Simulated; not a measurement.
# Al3Ni2: other elements on the same sites, part 2 of 3

Aim: put other elements on the sites of Al3Ni2 (Ni → Cu; Ni → Pt), relax each crystal within the symmetry of the start, and see how size, gap and stability follow.

DFT PBE, scalar-relativistic, plane waves, PAW. Earlier steps stand in the parts before.

## (8) Probe: one point at the start (Al3Pt2)

File input.yaml:

```yaml
crystal:
  lattice:
    - [4.1478654439, 0.0, 0.0]
    - [-2.073932722, 3.5921568459, 0.0]
    - [0.0, 0.0, 5.032920077]
  atoms:
    - { symbol: Al, position: [0.0, 0.0, 0.0] }
    - { symbol: Al, position: [0.3333333333, 0.6666666667, 0.647616102] }
    - { symbol: Al, position: [0.6666666667, 0.3333333333, 0.352383898] }
    - { symbol: Pt, position: [0.3333333333, 0.6666666667, 0.1465844826] }
    - { symbol: Pt, position: [0.6666666667, 0.3333333333, 0.8534155174] }
basis:
  ecutwfc: 420
kpoints:
  mp_grid: { grid: [6, 6, 4] }
hamiltonian:
  xc: pbe
scf:
  occupations: { method: gaussian, width: 0.1 }
output:
  forces: true
  stress: true
  eigenvalues: true
```

Run with:

```bash
dft run input.yaml --threads 1 --pin off --max-ram 2560MiB --backend cpu --events-out ev --progress --plain --runs-dir out
```

Log, cut to the lines that bear on the results:

```text
Warning: RAYON_NUM_THREADS=1 ignored (pool sized by the plan → 1); use --threads N
[...]
Pseudopotentials: kind: paw
Pseudopotential: Al, paw, valence charge 3, recommended cutoff 420 eV (normal), Al.paw
Pseudopotential: Pt, paw, valence charge 18, recommended cutoff 420 eV (normal), Pt.paw
Functional definition: PBE
[...]
Crystal: 5 atoms, lattice volume = 74.989 Å³
[...]
  atom   2  Al    -0.00000000     0.00000000    -0.71967159
  atom   3  Al     0.00000000    -0.00000000     0.71967159
  atom   4  Pt     0.00000000    -0.00000000     2.02856986
  atom   5  Pt    -0.00000000     0.00000000    -2.02856986
[...]
--- Stress (GPa, compression-positive) ---
       17.435923       0.000000       0.000000
        0.000000      17.435923      -0.000000
        0.000000      -0.000000      16.628940
  P = ⅓ Tr σ = 17.1669 GPa (171.669 kbar)
--- Band table (eV; the first three rows and the last of 24) ---
[...]
```

Run time: 2.9 s. Hardware: 1 thread of Arm Neoverse V1, shared host; peak memory 0.34 GiB.

The probe gives pressure 17.2 GPa, largest force 2.03 eV/Å, gap on this mesh none (metal). With stress or forces this large, a rough relaxation on a coarse mesh goes ahead of the careful one.

## (9) A loose first relaxation (Al3Pt2)

Edit input.yaml of step 8 so:

```diff
@@ -23 +23,6 @@
   eigenvalues: true
+relax:
+  adjacent_minimum: "off"
+  f_tol: 0.05
+  max_steps: 60
+  cell: { stress_tol: 0.5 }
```

Run with:

```bash
dft run input.yaml --threads 1 --pin off --max-ram 2560MiB --backend cpu --events-out ev --progress --plain --runs-dir out
```

Log:

```text
Warning: RAYON_NUM_THREADS=1 ignored (pool sized by the plan → 1); use --threads N
Engine: dft, aarch64-unknown-linux-gnu
Pseudopotentials: kind: paw
Pseudopotential: Al, paw, valence charge 3, recommended cutoff 420 eV (normal), Al.paw
Pseudopotential: Pt, paw, valence charge 18, recommended cutoff 420 eV (normal), Pt.paw
Functional definition: PBE
  parameter kappa = 0.804
  parameter beta = 0.06672455060314922
  exchange = pbe_x(kappa = kappa, mu = beta*pi^2/3)
  correlation = pbe_c(beta = beta)
Crystal: 5 atoms, lattice volume = 74.989 Å³
Basis set: ecut = 420 eV, 1439 PW (Γ), exchange–correlation on 60×60×72 points (8 copies of the dense FFT grid, shifted against one another)
Bands: 28, of which v1, the nominal top of the filled ones, is band 23 counted from 1 (22 counted from 0)
Symmetry: 12 space group operations
Space group: P-3m1 (ITA 164), of the structure as read, at distance tolerance 4.2e-5 Å
k-points: 24 of 144
Non-local potential: Al, projectors of the file, l = 0: 2, l = 1: 2, l = 2: 1
Non-local potential: Pt, projectors of the file, l = 0: 3, l = 1: 2, l = 2: 2, l = 3: 1
PAW form: soft (Blöchl's): semilocal exchange-correlation on the pseudo side does not see the compensation charge
PAW one-centre angular grid: Al, 110 points (default); XC on 64 Gauss nodes
PAW one-centre angular grid: Pt, 590 points (default); XC on 64 Gauss nodes
Initial density: superposition of atomic densities (neutral atoms: chi_scale 0, normalization atom), corrected by the library's trained network
Initial wavefunctions: pseudopotential atomic-orbital guess
Functional: x = pbe(κ = 0.804, μ = 0.2195149727645171), c = pbe(β = 0.06672455060314922)
SCF iter   1: F=—  HF=-26662.982275 eV  |F-HF|=—  |Δ(HF+E_count)|=         —  Δρ=4.81e-3  dr2=1.37e-2  ethr=1.77e-3  ⟨swp⟩=6.7  Hψ=3105  notcnv=0
preconditioner: auto → Resta (q_TF=auto, 2.506 Å⁻¹)  ε∞=8.3  [insulator: Δε(μ)=0.146 eV  Ē_g=8.537 eV  σ=0.100 eV  W_gap=0.56  n_scr=22 (ndim 8)  ℏωp=23.1 eV  f_vac=0.002  D(μ)=1.28/eV (n_scr^D=8)  ε∞_Penn≈8.3]
SCF iter   2: F=—  HF=-26662.980870 eV  |F-HF|=—  |Δ(HF+E_count)|=   1.41e-3  Δρ=2.12e-3  dr2=1.17e-3  ethr=3.04e-5  ⟨swp⟩=2.2  Hψ=1174  notcnv=0
SCF iter   3: F=—  HF=-26662.981071 eV  |F-HF|=—  |Δ(HF+E_count)|=   2.01e-4  Δρ=9.52e-4  dr2=3.02e-4  ethr=2.60e-6  ⟨swp⟩=1.1  Hψ=651  notcnv=0
SCF iter   4: F=—  HF=-26662.981151 eV  |F-HF|=—  |Δ(HF+E_count)|=   7.96e-5  Δρ=1.21e-4  dr2=1.33e-5  ethr=6.70e-7  ⟨swp⟩=2.6  Hψ=986  notcnv=0
SCF iter   5: F=—  HF=-26662.981129 eV  |F-HF|=—  |Δ(HF+E_count)|=   2.18e-5  Δρ=3.13e-5  dr2=1.36e-6  ethr=2.95e-8  ⟨swp⟩=2.0  Hψ=971  notcnv=0
SCF iter   6: F=-26662.981129 eV  HF=-26662.981129 eV  |F-HF|=2.12e-8  |Δ(HF+E_count)|=   6.20e-7  Δρ=7.77e-6  dr2=4.27e-8  ethr=2.22e-10  ⟨swp⟩=7.5  Hψ=3293  notcnv=0
SCF 1 converged in 6 iterations: F = -26662.981129 eV  dr2 = 4.27e-8
relax step   1: F+E_penalty+E_count = -26662.98112943 eV  Δ(F+E_penalty+E_count) = +0.000e0 eV  max|allowed force component| = 2.029e0 eV/Å  Δτ_max = 0.0000 Å  P = +17.167 GPa  Ω = 74.989 Å³  (6 SCF iters, dr2 threshold 1.00e-7 eV, accepted)
Crystal: 5 atoms, lattice volume = 83.540 Å³
Basis set: ecut = 420 eV, 1607 PW (Γ), exchange–correlation on 60×60×72 points (8 copies of the dense FFT grid, shifted against one another)
Initial density: handed on by an earlier stage of this run
Initial wavefunctions: those handed on with the density
iter 1 solved again at ethr=5.60e-4 eV; its pass at ethr=3.10e-3 eV (dr2=2.52e-1 eV) is discarded
SCF iter   1: F=—  HF=-26663.499150 eV  |F-HF|=—  |Δ(HF+E_count)|=         —  Δρ=1.71e-2  dr2=2.56e-1  ethr=5.60e-4  ⟨swp⟩=1.0  Hψ=3809  notcnv=0
preconditioner: auto → Kerker (q_TF=auto, 2.461 Å⁻¹)  [metal: Δε(μ)=0.080 eV  Ē_g=7.724 eV  σ=0.100 eV  W_gap=0.42  n_scr=22 (ndim 8)  ℏωp=21.9 eV  f_vac=0.009  D(μ)=1.34/eV (n_scr^D=8)]
SCF iter   2: F=—  HF=-26663.445092 eV  |F-HF|=—  |Δ(HF+E_count)|=   5.41e-2  Δρ=7.64e-3  dr2=2.92e-2  ethr=5.60e-4  ⟨swp⟩=2.2  Hψ=1052  notcnv=0
preconditioner: auto → Resta (q_TF=auto, 2.461 Å⁻¹)  ε∞=9.2  [insulator: Δε(μ)=0.201 eV  Ē_g=7.651 eV  σ=0.100 eV  W_gap=0.72  n_scr=22 (ndim 8)  ℏωp=21.9 eV  f_vac=0.008  D(μ)=1.46/eV (n_scr^D=8)  ε∞_Penn≈9.2]
SCF iter   3: F=—  HF=-26663.439986 eV  |F-HF|=—  |Δ(HF+E_count)|=   5.11e-3  Δρ=2.93e-3  dr2=5.11e-3  ethr=6.48e-5  ⟨swp⟩=1.5  Hψ=875  notcnv=0
SCF iter   4: F=—  HF=-26663.439231 eV  |F-HF|=—  |Δ(HF+E_count)|=   7.55e-4  Δρ=3.91e-4  dr2=2.56e-4  ethr=1.13e-5  ⟨swp⟩=2.4  Hψ=1046  notcnv=0
SCF iter   5: F=—  HF=-26663.439186 eV  |F-HF|=—  |Δ(HF+E_count)|=   4.44e-5  Δρ=1.11e-4  dr2=1.69e-5  ethr=5.69e-7  ⟨swp⟩=2.1  Hψ=980  notcnv=0
SCF iter   6: F=—  HF=-26663.439194 eV  |F-HF|=—  |Δ(HF+E_count)|=   7.95e-6  Δρ=4.63e-5  dr2=2.88e-6  ethr=3.76e-8  ⟨swp⟩=2.0  Hψ=1004  notcnv=0
SCF iter   7: F=-26663.439195 eV  HF=-26663.439195 eV  |F-HF|=5.09e-8  |Δ(HF+E_count)|=   4.56e-7  Δρ=7.47e-6  dr2=4.85e-8  ethr=1.11e-9  ⟨swp⟩=6.7  Hψ=2974  notcnv=0
SCF 2 converged in 7 iterations: F = -26663.439195 eV  dr2 = 4.85e-8
relax step   2: F+E_penalty+E_count = -26663.43919473 eV  Δ(F+E_penalty+E_count) = -4.581e-1 eV  max|allowed force component| = 2.375e-1 eV/Å  Δτ_max = 0.1046 Å  P = -3.147 GPa  Ω = 83.540 Å³  energy of the carried Pulay correction = -3.704e-3 eV  (7 SCF iters, dr2 threshold 5.00e-7 eV, accepted)
Crystal: 5 atoms, lattice volume = 82.148 Å³
iter 1 solved again at ethr=2.47e-5 eV; its pass at ethr=3.10e-3 eV (dr2=1.11e-2 eV) is discarded
SCF iter   1: F=—  HF=-26663.470571 eV  |F-HF|=—  |Δ(HF+E_count)|=         —  Δρ=2.86e-3  dr2=1.02e-2  ethr=2.47e-5  ⟨swp⟩=1.2  Hψ=3378  notcnv=0
preconditioner: auto → Resta (q_TF=auto, 2.468 Å⁻¹)  ε∞=9.1  [insulator: Δε(μ)=0.167 eV  Ē_g=7.747 eV  σ=0.100 eV  W_gap=0.69  n_scr=22 (ndim 8)  ℏωp=22.1 eV  f_vac=0.004  D(μ)=1.48/eV (n_scr^D=8)  ε∞_Penn≈9.1]
SCF iter   2: F=—  HF=-26663.468428 eV  |F-HF|=—  |Δ(HF+E_count)|=   2.14e-3  Δρ=1.08e-3  dr2=6.90e-4  ethr=2.26e-5  ⟨swp⟩=2.2  Hψ=923  notcnv=0
SCF iter   3: F=—  HF=-26663.468289 eV  |F-HF|=—  |Δ(HF+E_count)|=   1.39e-4  Δρ=4.99e-4  dr2=1.44e-4  ethr=1.53e-6  ⟨swp⟩=2.2  Hψ=1018  notcnv=0
SCF iter   4: F=—  HF=-26663.468233 eV  |F-HF|=—  |Δ(HF+E_count)|=   5.61e-5  Δρ=7.52e-5  dr2=7.18e-6  ethr=3.20e-7  ⟨swp⟩=2.2  Hψ=1009  notcnv=0
SCF iter   5: F=-26663.468234 eV  HF=-26663.468234 eV  |F-HF|=1.70e-7  |Δ(HF+E_count)|=   5.54e-7  Δρ=1.89e-5  dr2=4.95e-7  ethr=1.11e-9  ⟨swp⟩=4.0  Hψ=3037  notcnv=0
SCF 3 converged in 5 iterations: F = -26663.468234 eV  dr2 = 4.95e-7
relax step   3: F+E_penalty+E_count = -26663.46823377 eV  Δ(F+E_penalty+E_count) = -2.904e-2 eV  max|allowed force component| = 1.403e-1 eV/Å  Δτ_max = 0.0171 Å  P = -0.929 GPa  Ω = 82.148 Å³  energy of the carried Pulay correction = -3.128e-3 eV  (5 SCF iters, dr2 threshold 5.00e-7 eV, accepted)
Crystal: 5 atoms, lattice volume = 81.414 Å³
Basis set: ecut = 420 eV, 1595 PW (Γ), exchange–correlation on 60×60×72 points (8 copies of the dense FFT grid, shifted against one another)
iter 1 solved again at ethr=9.94e-6 eV; its pass at ethr=3.10e-3 eV (dr2=4.47e-3 eV) is discarded
SCF iter   1: F=—  HF=-26663.475139 eV  |F-HF|=—  |Δ(HF+E_count)|=         —  Δρ=1.81e-3  dr2=4.10e-3  ethr=9.94e-6  ⟨swp⟩=1.1  Hψ=3459  notcnv=0
preconditioner: auto → Kerker (q_TF=auto, 2.472 Å⁻¹)  [metal: Δε(μ)=0.037 eV  Ē_g=7.810 eV  σ=0.100 eV  W_gap=0.20  n_scr=22 (ndim 8)  ℏωp=22.2 eV  f_vac=0.003  D(μ)=1.54/eV (n_scr^D=8)]
SCF iter   2: F=—  HF=-26663.474459 eV  |F-HF|=—  |Δ(HF+E_count)|=   6.80e-4  Δρ=8.43e-4  dr2=6.77e-4  ethr=9.10e-6  ⟨swp⟩=2.3  Hψ=971  notcnv=0
SCF iter   3: F=—  HF=-26663.474373 eV  |F-HF|=—  |Δ(HF+E_count)|=   8.63e-5  Δρ=3.24e-4  dr2=1.38e-4  ethr=1.50e-6  ⟨swp⟩=1.1  Hψ=686  notcnv=0
SCF iter   4: F=—  HF=-26663.474307 eV  |F-HF|=—  |Δ(HF+E_count)|=   6.55e-5  Δρ=5.85e-5  dr2=4.48e-6  ethr=3.06e-7  ⟨swp⟩=2.3  Hψ=983  notcnv=0
SCF iter   5: F=-26663.474306 eV  HF=-26663.474306 eV  |F-HF|=1.09e-7  |Δ(HF+E_count)|=   8.21e-7  Δρ=1.27e-5  dr2=1.83e-7  ethr=1.11e-9  ⟨swp⟩=7.0  Hψ=3121  notcnv=0
SCF 4 converged in 5 iterations: F = -26663.474306 eV  dr2 = 1.83e-7
relax step   4: F+E_penalty+E_count = -26663.47430639 eV  Δ(F+E_penalty+E_count) = -6.073e-3 eV  max|allowed force component| = 3.552e-2 eV/Å  Δτ_max = 0.0097 Å  P = +0.330 GPa  Ω = 81.414 Å³  energy of the carried Pulay correction = -2.820e-3 eV  (5 SCF iters, dr2 threshold 5.00e-7 eV, accepted)
Crystal: 5 atoms, lattice volume = 81.528 Å³
iter 1 solved again at ethr=3.43e-7 eV; its pass at ethr=3.10e-3 eV (dr2=1.54e-4 eV) is discarded
SCF iter   1: F=—  HF=-26663.475037 eV  |F-HF|=—  |Δ(HF+E_count)|=         —  Δρ=4.59e-4  dr2=1.50e-4  ethr=3.43e-7  ⟨swp⟩=2.8  Hψ=3311  notcnv=0
preconditioner: auto → Kerker (q_TF=auto, 2.471 Å⁻¹)  [metal: Δε(μ)=0.054 eV  Ē_g=7.811 eV  σ=0.100 eV  W_gap=0.30  n_scr=22 (ndim 8)  ℏωp=22.1 eV  f_vac=0.004  D(μ)=1.51/eV (n_scr^D=8)]
SCF iter   2: F=—  HF=-26663.474972 eV  |F-HF|=—  |Δ(HF+E_count)|=   6.54e-5  Δρ=2.58e-4  dr2=4.69e-5  ethr=3.32e-7  ⟨swp⟩=2.1  Hψ=991  notcnv=0
SCF iter   3: F=—  HF=-26663.474958 eV  |F-HF|=—  |Δ(HF+E_count)|=   1.34e-5  Δρ=3.87e-5  dr2=1.52e-6  ethr=1.04e-7  ⟨swp⟩=2.0  Hψ=1006  notcnv=0
SCF iter   4: F=-26663.474958 eV  HF=-26663.474958 eV  |F-HF|=1.38e-7  |Δ(HF+E_count)|=   2.28e-7  Δρ=1.48e-5  dr2=3.03e-7  ethr=1.11e-9  ⟨swp⟩=5.2  Hψ=2813  notcnv=0
SCF 5 converged in 4 iterations: F = -26663.474958 eV  dr2 = 3.03e-7
relax step   5: F+E_penalty+E_count = -26663.47495798 eV  Δ(F+E_penalty+E_count) = -6.516e-4 eV  max|allowed force component| = 9.021e-3 eV/Å  Δτ_max = 0.0056 Å  P = +0.051 GPa  Ω = 81.528 Å³  energy of the carried Pulay correction = -2.868e-3 eV  (4 SCF iters, dr2 threshold 5.00e-7 eV, accepted)
Initial wavefunctions: pseudopotential atomic-orbital guess (no wavefunctions were taken with the density)
iter 1 solved again at ethr=9.86e-8 eV; its pass at ethr=3.10e-3 eV (dr2=4.44e-5 eV) is discarded
SCF iter   1: F=—  HF=-26663.478419 eV  |F-HF|=—  |Δ(HF+E_count)|=         —  Δρ=1.64e-4  dr2=3.08e-6  ethr=9.86e-8  ⟨swp⟩=3.4  Hψ=4829  notcnv=0
preconditioner: auto → Kerker (q_TF=auto, 2.471 Å⁻¹)  [metal: Δε(μ)=0.054 eV  Ē_g=7.810 eV  σ=0.100 eV  W_gap=0.29  n_scr=22 (ndim 8)  ℏωp=22.1 eV  f_vac=0.004  D(μ)=1.51/eV (n_scr^D=8)]
SCF iter   2: F=—  HF=-26663.478419 eV  |F-HF|=—  |Δ(HF+E_count)|=   1.93e-7  Δρ=8.39e-5  dr2=7.23e-7  ethr=6.85e-9  ⟨swp⟩=2.2  Hψ=1064  notcnv=0
SCF iter   3: F=—  HF=-26663.478430 eV  |F-HF|=—  |Δ(HF+E_count)|=   1.12e-5  Δρ=1.05e-5  dr2=4.79e-8  ethr=1.61e-9  ⟨swp⟩=2.1  Hψ=1207  notcnv=0
SCF iter   4: F=—  HF=-26663.478430 eV  |F-HF|=—  |Δ(HF+E_count)|=   1.36e-7  Δρ=2.72e-6  dr2=1.09e-8  ethr=1.06e-10  ⟨swp⟩=2.6  Hψ=1147  notcnv=0
SCF iter   5: F=-26663.478430 eV  HF=-26663.478430 eV  |F-HF|=1.49e-10  |Δ(HF+E_count)|=   1.30e-9  Δρ=8.69e-7  dr2=9.02e-10  ethr=1.11e-11  ⟨swp⟩=5.1  Hψ=2499  notcnv=0
SCF 6 converged in 5 iterations: F = -26663.478430 eV  dr2 = 9.02e-10
relax step   6: F+E_penalty+E_count = -26663.47843042 eV  Δ(F+E_penalty+E_count) = -3.472e-3 eV  max|allowed force component| = 8.455e-3 eV/Å  Δτ_max = 0.0000 Å  P = +0.086 GPa  Ω = 81.528 Å³  stress off target by 1.95e-1 GPa  SCF on the basis re-selected at this cell (its energy is not comparable with the rows above)  (5 SCF iters)
basis re-selected at this cell: Δ(F+E_penalty+E_count) = -3.472e-3 eV, ΔP = +0.034 GPa vs the last step (what re-selecting the basis moved, of the pressure what is left beyond the Pulay correction that the steps carried, after the strain that the cell walked since its last selection, with what the two solves' SCF thresholds leave and, on support functions, any second-order correction that the steps lacked; it is no measure of the basis error at this ecutwfc). This SCF's stress stands 1.95e-1 GPa from its target on what of the cell is left free (relax.cell.stress_tol is 5.00e-1 GPa) and its largest allowed force component is 8.46e-3 eV/Å (relax.f_tol is 5.00e-2 eV/Å): within both
SCF converged after 5 iterations
Free energy (F): -26663.478430 eV
Harris-Foulkes:  -26663.478430 eV  (|F-HF|=1.49e-10)
Internal energy: -26663.470882 eV  (E = F + TS)
E sigma→0 (E₀):  -26663.474656 eV
Entropy (-TS):   -0.007548 eV (-1.510 meV/atom)
Fermi energy:    13.592586 eV
--- Per-component energies (eV) ---
  E_band       = -561.595118
  E_kinetic    = 1350.384778
  E_local      = -5293.114631  (includes V_loc(G=0)·N_el)
  E_nonlocal   = 424.817577
  E_hartree    = 2121.726644
  E_xc         = -647.092120
  E_vxc        = -698.376942  (∫ρ·V_xc dr)
  E_paw        = -20309.695166  (= ΣΔE_a)
  E_vpaw       = -588.761063  (= ΣTr[D̂ρ^β])
  E_aug_tail   = 0.000390  (compensation charges beyond the density's cutoff)
  E_ewald      = -4310.498354
  E_smearing   = -0.007548  (= −TS)
  E_closure    = 0.000000  (closes the sum)
  Σ components = -26663.478430   (vs F -26663.478430, Δ=0.00e0)
--- Forces (eV/Å), atoms counted from 1 ---
  atom   1  Al    -0.00000000     0.00000000     0.00000000
  atom   2  Al    -0.00000000    -0.00000000     0.00845537
  atom   3  Al     0.00000000     0.00000000    -0.00845537
  atom   4  Pt     0.00000000     0.00000000     0.00736360
  atom   5  Pt    -0.00000000    -0.00000000    -0.00736360
  max |Σ_I F_I| component: 9.25e-18 eV/Å
--- Stress (GPa, compression-positive) ---
        0.030798      -0.000000       0.000000
       -0.000000       0.030798       0.000000
        0.000000       0.000000       0.195241
  P = ⅓ Tr σ = 0.0856 GPa (0.856 kbar)
--- Band table (eV; the first three rows and the last of 24) ---
  k-point 0: bands = ["-85.6149", "-85.6099", "-39.8921", "-39.8558", "-39.8558", "-39.8484", "-39.8130", "-39.8130", "2.5556", "6.4643", "7.6894", "7.7412", "7.7412", "8.3861", "8.3861", "9.4756", "9.4756", "10.6524", "10.6524", "10.7567", "11.3084", "14.8222", "14.8222", "16.3286", "17.3097", "17.3097", "17.3616", "18.8695"]
  k-point 1: bands = ["-85.6149", "-85.6099", "-39.8918", "-39.8557", "-39.8557", "-39.8490", "-39.8131", "-39.8131", "2.8914", "5.7842", "7.5594", "7.6462", "7.6462", "8.3295", "8.3295", "9.7076", "9.7076", "9.9887", "10.6430", "10.6430", "13.5726", "15.1225", "15.1225", "15.8906", "17.0633", "17.0633", "17.1782", "18.4662"]
  k-point 2: bands = ["-85.6149", "-85.6099", "-39.8914", "-39.8557", "-39.8557", "-39.8496", "-39.8132", "-39.8132", "3.4731", "4.8224", "7.5696", "7.5696", "7.6016", "8.2616", "8.2616", "9.8095", "10.0446", "10.0446", "10.5089", "10.5089", "15.3322", "15.7872", "15.7872", "16.4001", "16.4001", "16.4149", "16.4731", "18.2324"]
  k-point 23: bands = ["-85.6124", "-85.6124", "-39.8864", "-39.8864", "-39.8639", "-39.8194", "-39.8194", "-39.8071", "6.4872", "6.7970", "6.7970", "7.1467", "7.1467", "8.2086", "8.8687", "8.9256", "8.9256", "9.7462", "10.5399", "10.5399", "11.0157", "11.0157", "11.0659", "13.6775", "18.3632", "19.4625", "19.4625", "20.4979"]
--- Relaxed structure (5 steps of the walk, 5 accepted, 1 SCFs on fresh bases) ---
  F+E_penalty+E_count = -26663.47843042 eV   max|allowed force component| = 8.455e-3 eV/Å   (the final SCF, on the basis selected at the relaxed cell)
  cell:  # Å, volume = 81.5277 Å³
    - [4.247517646695603, 2.956103658461838e-11, 1.6164774992484445e-17]
    - [-2.123758823373402, 3.6784581850463076, -8.08238749624223e-18]
    - [1.961394883709977e-17, 1.3649311455770253e-28, 5.2180002720324135]
  atoms:
    - { symbol: Al, position: [-7.375226685034878e-34, -2.43054042151294e-34, 0.0] }
    - { symbol: Al, position: [0.3333333333333333, 0.6666666666666665, 0.6469934529274287] }
    - { symbol: Al, position: [0.6666666666666666, 0.3333333333333333, 0.3530065470725713] }
    - { symbol: Pt, position: [0.3333333333333333, 0.6666666666666665, 0.16659406596312368] }
    - { symbol: Pt, position: [0.6666666666666666, 0.3333333333333333, 0.8334059340368762] }
```

It took 19 s on 1 thread of Arm Neoverse V1, shared host; peak memory 0.36 GiB.

Step by step:

| step | energy from step 1 (eV/cell) | largest force component (eV/Å) | pressure (GPa) | volume (Å³) |
| --- | --- | --- | --- | --- |
| 1 | 0.0000 | 2.0286 | 17.17 | 74.99 |
| 2 | -0.4581 | 0.2375 | -3.15 | 83.54 |
| 3 | -0.4871 | 0.1403 | -0.93 | 82.15 |
| 4 | -0.4932 | 0.0355 | 0.33 | 81.41 |
| 5 | -0.4938 | 0.0090 | 0.05 | 81.53 |
| 6 | -0.4973 | 0.0085 | 0.09 | 81.53 |

Step 1 is the start. Step 6 repeats the geometry before it on a plane-wave basis chosen anew for that cell, so its energy need not be comparable with the rows above.

|  | before | after | change |
| --- | --- | --- | --- |
| a (Å) | 4.148 | 4.248 | +2.4 % |
| b (Å) | 4.148 | 4.248 | +2.4 % |
| c (Å) | 5.033 | 5.218 | +3.7 % |
| volume (Å³/atom) | 15.00 | 16.31 | +8.7 % |
| shortest distance (Å) | 2.506 | 2.507 | 0.0 % |
| space group (0.01 Å) | P-3m1 | P-3m1 | same |

The run keeps the 12 symmetry operations of the start, so it could not have lowered the symmetry.

(Part 2 of 3 ends here.)
